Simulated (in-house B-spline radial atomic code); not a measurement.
# Sb⁵⁺: starting-point dependence of G0W0 and RPA

G0W0 and RPA are one-shot methods. How much does the choice of start matter for Sb⁵⁺?

Program: an in-house B-spline radial atomic code, version 1. Level of theory: RPA, second order, AC-SOSEX and G0W0 (contour deformation) on a scalar-relativistic mean field, all electrons; no spin-orbit coupling, Breit or QED terms, no two-electron picture change. These are calculated values, not measurements, unless marked.

## 1. The atom as given

- element: antimony (Z = 51)
- charge: +5
- electrons: 46
- configuration: [Kr] 4d10
- Hamiltonian: scalar-relativistic (spin-free one-electron X2C), finite nucleus
- starts: Hartree-Fock, LDA (VWN5), PBE, PBE0, r2SCAN, HSE06, B3LYP, SCAN, TPSS, BHandHLYP, CAM-B3LYP, LC-ωPBE, ωB97X, PBEsol, BLYP, r2SCAN0, exchange-only LDA

Outer shells as boxes (Hund's rule):

Sb5+
```
[Kr] core
4d [↑↓][↑↓][↑↓][↑↓][↑↓]
```

## 2. Run with the Hartree-Fock start

Settings, as recorded:

```ini
Z = 51
electrons = 46.0
configuration = [Kr] 4d10
hamiltonian = x2c
method = hf
lmax = 9
rms_radius = 4.6802
spin_polarised = False
box_radius = 10.43
intervals = 67
```

The run is started by

```
python run_gw.py task.json out
```

The settings of every run stand in task.json; they run in order.

Further steps of the session: Run with the LDA (VWN5) start; Run with the PBE start; Run with the PBE0 start; Run with the r2SCAN start; Run with the HSE06 start; Run with the B3LYP start; Run with the SCAN start; Run with the TPSS start; Run with the BHandHLYP start; Run with the CAM-B3LYP start; Run with the LC-ωPBE start; Run with the ωB97X start; Run with the PBEsol start; Run with the BLYP start; Run with the r2SCAN0 start; Run with the exchange-only LDA start.

Q: Predict the outcome of this session. Wanted: highest level, mean field; highest level, G0W0; RPA correlation energy; RPA+SOSEX.

The runs gave:

| quantity | value |
| --- | --- |
| highest level, mean field (range over the runs) | -100.18 to -87.93 eV |
| highest level, G0W0 (range over the runs) | -100.42 to -99.96 eV |
| RPA correlation energy | -3.675 to -3.406 hartree |
| RPA+SOSEX | -2.6019 to -2.4081 hartree |
| measured ionisation energy (4d shell) | 99.510 ± 0.05 eV (NIST Atomic Spectra Database, ionization energies) |
| G0W0 removal energy less that value | +0.447 to +0.912 eV |

**Reading.** Across the starts the mean-field level varies by 12.3 eV and the G0W0 level by 0.46 eV (3.8 % as much). Starts without exact exchange bind the level too weakly, through self-interaction, and G0W0 pulls it down by 9.7 to 12 eV. The RPA energy is largest in size on LDA (VWN5) and smallest on Hartree-Fock, 7.3 % apart; over the runs it loosely follows the gap of the start, as smaller excitation energies give more correlation. Against the measured ionisation energy, 99.510 ± 0.05 eV, G0W0 is nearest on SCAN (+0.45 eV) and farthest on Hartree-Fock (+0.91 eV). Without spin-orbit coupling the level is the average over j, while the tabulated threshold takes the electron from j = 5/2, which is bound less; that pushes the computed values up by a part of the shell's splitting. Read as a removal energy, the bare PBE level is off by -9.87 eV (-9.9 %) and the nearest bare level, Hartree-Fock's, by +0.675 eV.

**Sources of the measured values.**

From NIST Atomic Spectra Database, ionization energies: ionisation energy of Sb⁵⁺ 99.51 ± 0.05 eV.

Timing: 16 timed runs behind this took 3.7 to 5.2 s of wall time each (median 4.6 s), on one thread (processor not recorded).
